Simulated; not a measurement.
**SiAsH (singlet): one geometry, many settings at a displaced geometry (v2)**

Aim: run SiAsH (singlet) at one geometry under a spread of methods and options, and see what each costs and gives.

Method: the settings change from run to run; program: unnamed code, Gaussian basis.

8 further runs of the same task are left out: 4 that didn't finish, 4 set aside as unsound or not needed.

### Step 1. The geometry

The geometry is a PBE0/def2-TZVP stationary point (not a proven minimum) with its atoms shifted at random (size 0.100 Å). No spin-orbit coupling is included. The filled d shell of As may be among the frozen orbitals whatever the setting's name suggests; the logs give the count.

3 atoms, charge 0, spin multiplicity 1.

Atoms are counted from 1 here; the program's logs count them from 0.

Bond lengths: Si1–As2 2.143 Å, As2–H3 1.593 Å. Angles: Si1–As2–H3 54.6°.

### Step 2. CISD/STO-3G

Contents of in.yaml:

```yaml
crystal:
  periodic: [false, false, false]
  atoms:
    - {symbol: Si, position_ang: [0.119613, -0.032217, 1.550735]}
    - {symbol: As, position_ang: [-0.045261, -0.005166, -0.586022]}
    - {symbol: H, position_ang: [0.031360, 1.281733, 0.349767]}
basis:
  gaussian: {orbitals: STO-3G}
correlation: {active_space: {ras: {orbitals: [10, 0, 4], electrons: 20, max_holes: 2, max_particles: 2}, fixed_orbitals: true}}
```

Run with:

```bash
dft run in.yaml --threads 1 --pin off --events-out ev --progress --plain --max-ram 2393MiB
```

The program printed:

```text
Functional definition: HF
  name "HF"
  cite "Fock, Z. Phys. 61, 126 (1930) doi:10.1007/BF01340294"
  parent pbe
  exchange = exact_x
  correlation = 0
282 factors; integrals over basis functions are off by at most 3.1e-5 eV
mean field evaluation 1: about -67900.2029 eV, gradient 2.0e1 eV
mean field evaluation 2: about -67900.2132 eV, gradient 2.0e1 eV
mean field evaluation 4: about -67902.3134 eV, gradient 8.5e-1 eV
mean field evaluation 8: about -67902.3227 eV, gradient 8.2e-3 eV
mean field -67902.32266870 eV, -2495.3643322275 hartree, gradient 6.8e-6 eV, S^2 0.000000; 0 other end points of the search recorded, 0 dependent functions left out
reference -67902.32266870 eV, -2495.3643322275 hartree; 24, 24 occupied and 4, 4 virtual orbitals, 282 factors
state -67904.98254296 eV, -2495.4620808034 hartree
Total energy: -67904.98254296 eV, -2495.4620808034 hartree
```

Wall time 0.42 s (1 thread of Arm Neoverse N1, shared host).

From the report: 1,151 determinants.

### Step 3. CCSD(T) on RHF/cc-pVTZ

Contents of in.yaml:

```yaml
crystal:
  periodic: [false, false, false]
  atoms:
    - {symbol: Si, position_ang: [0.119613, -0.032217, 1.550735]}
    - {symbol: As, position_ang: [-0.045261, -0.005166, -0.586022]}
    - {symbol: H, position_ang: [0.031360, 1.281733, 0.349767]}
basis:
  gaussian: {orbitals: cc-pVTZ, point_charges: [{charge: 0.50, position_ang: [2.868, 0.508, -0.712]}]}
magnetization: {spin_polarized: false}
correlation: {method: ccsd_t, electrons: outside_noble_gas}
output: {forces: true}
```

Same command.

The program printed:

```text
Functional definition: HF
  name "HF"
  cite "Fock, Z. Phys. 61, 126 (1930) doi:10.1007/BF01340294"
  parent pbe
  exchange = exact_x
  correlation = 0
575 factors; integrals over basis functions are off by at most 8.7e-4 eV
mean field evaluation 1: about -68673.2604 eV, gradient 1.2e1 eV
mean field evaluation 2: about -68673.4034 eV, gradient 1.2e1 eV
mean field evaluation 4: about -68674.1071 eV, gradient 1.9e0 eV
mean field evaluation 8: about -68674.1282 eV, gradient 1.3e-1 eV
mean field evaluation 16: about -68673.7817 eV, gradient 7.1e0 eV
mean field -68674.12856876 eV, -2523.7276759055 hartree, gradient 3.6e-6 eV, S^2 0.000000; 0 other end points of the search recorded, 0 dependent functions left out
19 core orbitals not correlated: weight in the atoms' cores, before any rotation towards them, 1.000 or more for the frozen orbitals, at most 0.000 for the correlated occupied ones
reference -68674.12856876 eV, -2523.7276759055 hartree; 5, 5 occupied and 67, 67 virtual orbitals, 575 factors
second order -6.29756321 eV of doubles, -0.00000000 eV of singles
cycle   1  -6.68237192 eV  change   -3.8e-1 eV  update   8.7e-2
cycle   2  -6.92326317 eV  change   -2.4e-1 eV  update   2.9e-2
cycle   3  -6.97892488 eV  change   -5.6e-2 eV  update   1.6e-2
cycle   4  -6.97599549 eV  change    2.9e-3 eV  update   5.1e-3
cycle   5  -6.97590125 eV  change    9.4e-5 eV  update   2.5e-3
cycle   6  -6.97558179 eV  change    3.2e-4 eV  update   9.4e-4
cycle   7  -6.97571523 eV  change   -1.3e-4 eV  update   2.8e-4
cycle   8  -6.97577700 eV  change   -6.2e-5 eV  update   1.1e-4
cycle   9  -6.97573807 eV  change    3.9e-5 eV  update   4.9e-5
cycle  10  -6.97574243 eV  change   -4.4e-6 eV  update   2.2e-5
cycle  11  -6.97574864 eV  change   -6.2e-6 eV  update   9.1e-6
cycle  12  -6.97574759 eV  change    1.0e-6 eV  update   3.0e-6
perturbative correction -0.42275533 eV, -0.0155359720 hartree
the calculation of the forces begins
Total energy: -68681.52707168 eV, -2523.9995658732 hartree
Atom 0 at     0.119613    -0.032217     1.550735 Å, force     0.129494    -0.102137     0.983012 eV/Å
Atom 1 at    -0.045261    -0.005166    -0.586022 Å, force     0.190551    -0.236434    -1.161659 eV/Å
Atom 2 at     0.031360     1.281733     0.349767 Å, force    -0.044570     0.413071     0.145533 eV/Å
Dipole moment:    -0.252425    -0.099455     0.275059 e Å
```

Wall time 12 s (1 thread of Arm Neoverse N1, shared host); peak memory 0.25 GiB.

From the report: correlation -7.3985 eV; T1 0.021; largest double amplitude 0.08.

### Step 4. CCSD(T) on UHF/def2-SVP

Contents of in.yaml:

```yaml
crystal:
  periodic: [false, false, false]
  atoms:
    - {symbol: Si, position_ang: [0.119613, -0.032217, 1.550735]}
    - {symbol: As, position_ang: [-0.045261, -0.005166, -0.586022]}
    - {symbol: H, position_ang: [0.031360, 1.281733, 0.349767]}
basis:
  gaussian: {orbitals: def2-SVP}
magnetization: {spin_polarized: true, initial_magnetization: 0}
correlation: {method: ccsd_t, electrons: outside_noble_gas}
accuracy: high
scf: {omitted_lower_state_checks: [cluster_reference]}
```

Same command.

The program printed:

```text
Functional definition: HF
  name "HF"
  cite "Fock, Z. Phys. 61, 126 (1930) doi:10.1007/BF01340294"
  parent pbe
  exchange = exact_x
  correlation = 0
these checks for a lower state are left out or cut short: cluster_reference
978 factors; integrals over basis functions are off by at most 4.0e-9 eV
mean field evaluation 1: about -68661.6114 eV, gradient 7.1e0 eV
mean field evaluation 2: about -68661.6390 eV, gradient 7.1e0 eV
mean field evaluation 4: about -68662.1723 eV, gradient 1.2e0 eV
mean field evaluation 8: about -68662.1875 eV, gradient 3.0e-4 eV
mean field evaluation 16: about -68662.1884 eV, gradient 5.2e-1 eV
mean field evaluation 32: about -68662.1774 eV, gradient 5.1e-1 eV
mean field -68662.19524633 eV, -2523.2891343952 hartree, gradient 3.7e-8 eV, S^2 0.143643; 8 other end points of the search recorded, 0 dependent functions left out
19 core orbitals not correlated: weight in the atoms' cores, before any rotation towards them, 1.000 or more for the frozen orbitals, at most 0.000 for the correlated occupied ones
reference -68662.19524633 eV, -2523.2891343952 hartree; 5, 5 occupied and 31, 31 virtual orbitals, 978 factors
second order -5.01886571 eV of doubles, -0.00000000 eV of singles
cycle   1  -5.49953049 eV  change   -4.8e-1 eV  update   9.3e-2
cycle   2  -5.77785159 eV  change   -2.8e-1 eV  update   4.2e-2
cycle   3  -5.85127397 eV  change   -7.3e-2 eV  update   2.8e-2
cycle   4  -5.87448577 eV  change   -2.3e-2 eV  update   1.8e-2
cycle   5  -5.88105160 eV  change   -6.6e-3 eV  update   7.1e-3
cycle   6  -5.88254030 eV  change   -1.5e-3 eV  update   2.4e-3
cycle   7  -5.88346076 eV  change   -9.2e-4 eV  update   8.1e-4
cycle   8  -5.88329573 eV  change    1.7e-4 eV  update   3.5e-4
cycle   9  -5.88327496 eV  change    2.1e-5 eV  update   1.8e-4
cycle  10  -5.88332094 eV  change   -4.6e-5 eV  update   8.4e-5
cycle  11  -5.88333822 eV  change   -1.7e-5 eV  update   4.2e-5
cycle  12  -5.88333632 eV  change    1.9e-6 eV  update   1.9e-5
cycle  13  -5.88332717 eV  change    9.2e-6 eV  update   6.9e-6
cycle  14  -5.88332630 eV  change    8.6e-7 eV  update   2.1e-6
cycle  15  -5.88332651 eV  change   -2.1e-7 eV  update   9.6e-7
cycle  16  -5.88332609 eV  change    4.3e-7 eV  update   4.0e-7
cycle  17  -5.88332576 eV  change    3.2e-7 eV  update   1.6e-7
cycle  18  -5.88332558 eV  change    1.8e-7 eV  update   7.5e-8
cycle  19  -5.88332556 eV  change    1.3e-8 eV  update   4.3e-8
cycle  20  -5.88332554 eV  change    2.8e-8 eV  update   1.1e-7
cycle  21  -5.88332558 eV  change   -4.0e-8 eV  update   4.6e-8
cycle  22  -5.88332559 eV  change   -1.3e-8 eV  update   2.1e-8
cycle  23  -5.88332561 eV  change   -1.9e-8 eV  update   1.1e-8
cycle  24  -5.88332561 eV  change   -4.7e-9 eV  update   5.2e-9
cycle  25  -5.88332561 eV  change  -5.0e-10 eV  update   2.0e-9
cycle  26  -5.88332561 eV  change   6.9e-10 eV  update  8.2e-10
perturbative correction -0.29752331 eV, -0.0109337798 hartree
Total energy: -68668.37609525 eV, -2523.5162764035 hartree
Checks for a lower state left out: cluster_reference
```

It took 7.5 s on 1 thread of Arm Neoverse N1, shared host.

From the report: ⟨S²⟩ of the determinant 0.144 (pure singlet: 0.00); correlation -6.1808 eV; T1 0.049; largest double amplitude 0.13.

### Step 5. MP2 on UHF/cc-pVDZ

Contents of in.yaml:

```yaml
crystal:
  periodic: [false, false, false]
  atoms:
    - {symbol: Si, position_ang: [0.119613, -0.032217, 1.550735]}
    - {symbol: As, position_ang: [-0.045261, -0.005166, -0.586022]}
    - {symbol: H, position_ang: [0.031360, 1.281733, 0.349767]}
basis:
  gaussian: {orbitals: cc-pVDZ}
magnetization: {spin_polarized: true, initial_magnetization: 0}
correlation: {method: mp2, electrons: valence}
```

The command is unchanged.

The program printed:

```text
Functional definition: HF
  name "HF"
  cite "Fock, Z. Phys. 61, 126 (1930) doi:10.1007/BF01340294"
  parent pbe
  exchange = exact_x
  correlation = 0
558 factors; integrals over basis functions are off by at most 1.5e-3 eV
mean field evaluation 1: about -68670.9862 eV, gradient 7.0e0 eV
mean field evaluation 2: about -68670.9905 eV, gradient 7.0e0 eV
mean field evaluation 4: about -68671.5081 eV, gradient 1.1e0 eV
mean field evaluation 8: about -68671.5228 eV, gradient 2.6e-6 eV
mean field evaluation 16: about -68671.5298 eV, gradient 1.5e-3 eV
mean field evaluation 32: about -68671.5264 eV, gradient 1.3e-1 eV
mean field -68671.52979760 eV, -2523.6321728270 hartree, gradient 2.2e-6 eV, S^2 0.135893; 7 other end points of the search recorded, 0 dependent functions left out
14 core orbitals not correlated: weight in the atoms' cores, before any rotation towards them, 1.000 or more for the frozen orbitals, at most 0.000 for the correlated occupied ones
reference -68671.52979760 eV, -2523.6321728270 hartree; 10, 10 occupied and 26, 26 virtual orbitals, 558 factors
second order -5.49203695 eV of doubles, -0.00000000 eV of singles
Total energy: -68677.02183455 eV, -2523.8340014624 hartree
```

Wall time 3.8 s (1 thread of Arm Neoverse N1, shared host).

From the report: ⟨S²⟩ of the determinant 0.136 (pure singlet: 0.00).

### Step 6. CCSDT on RHF/def2-SVP

Contents of in.yaml:

```yaml
crystal:
  periodic: [false, false, false]
  atoms:
    - {symbol: Si, position_ang: [0.119613, -0.032217, 1.550735]}
    - {symbol: As, position_ang: [-0.045261, -0.005166, -0.586022]}
    - {symbol: H, position_ang: [0.031360, 1.281733, 0.349767]}
basis:
  gaussian: {orbitals: def2-SVP}
magnetization: {spin_polarized: false}
correlation: {method: ccsdt, electrons: outside_noble_gas}
scf: {lower_state_search: off}
```

Launched as before.

The program printed:

```text
Functional definition: HF
  name "HF"
  cite "Fock, Z. Phys. 61, 126 (1930) doi:10.1007/BF01340294"
  parent pbe
  exchange = exact_x
  correlation = 0
these checks for a lower state are left out or cut short: stability, starts, cluster_reference, orbital_swaps, neighbouring_geometries, increment
875 factors; integrals over basis functions are off by at most 1.5e-7 eV
mean field evaluation 1: about -68661.6366 eV, gradient 1.0e1 eV
mean field evaluation 2: about -68661.6429 eV, gradient 1.0e1 eV
mean field evaluation 4: about -68662.1726 eV, gradient 1.8e0 eV
mean field evaluation 8: about -68662.1875 eV, gradient 2.3e-4 eV
mean field -68662.18746919 eV, -2523.2888485907 hartree, gradient 3.2e-6 eV, S^2 0.000000; 0 other end points of the search recorded, 0 dependent functions left out
19 core orbitals not correlated: weight in the atoms' cores, before any rotation towards them, 1.000 or more for the frozen orbitals, at most 0.000 for the correlated occupied ones
reference -68662.18746919 eV, -2523.2888485907 hartree; 5, 5 occupied and 31, 31 virtual orbitals, 875 factors
second order -5.17245987 eV of doubles, -0.00000000 eV of singles
cycle   1  -5.60660643 eV  change   -4.3e-1 eV  update   1.0e-1
cycle   2  -6.00479479 eV  change   -4.0e-1 eV  update   5.1e-2
cycle   3  -6.24853953 eV  change   -2.4e-1 eV  update   2.7e-2
cycle   4  -6.22054820 eV  change    2.8e-2 eV  update   8.6e-3
cycle   5  -6.21907789 eV  change    1.5e-3 eV  update   5.1e-3
cycle   6  -6.22449066 eV  change   -5.4e-3 eV  update   1.7e-3
cycle   7  -6.22345176 eV  change    1.0e-3 eV  update   6.7e-4
cycle   8  -6.22313185 eV  change    3.2e-4 eV  update   2.5e-4
cycle   9  -6.22332432 eV  change   -1.9e-4 eV  update   1.2e-4
cycle  10  -6.22329383 eV  change    3.0e-5 eV  update   4.9e-5
cycle  11  -6.22329451 eV  change   -6.8e-7 eV  update   2.4e-5
cycle  12  -6.22329989 eV  change   -5.4e-6 eV  update   1.1e-5
cycle  13  -6.22330212 eV  change   -2.2e-6 eV  update   4.7e-6
cycle  14  -6.22330815 eV  change   -6.0e-6 eV  update   1.9e-6
cycle  15  -6.22330809 eV  change    5.5e-8 eV  update   8.5e-7
Total energy: -68668.41077729 eV, -2523.5175509447 hartree
Checks for a lower state left out: stability, starts, cluster_reference, orbital_swaps, neighbouring_geometries, increment
```

Run time: 4.4 s. Hardware: 1 thread of Arm Neoverse N1, shared host.

From the report: correlation -6.2233 eV; T1 0.022; largest double amplitude 0.15.

[end of part 1 of 2]
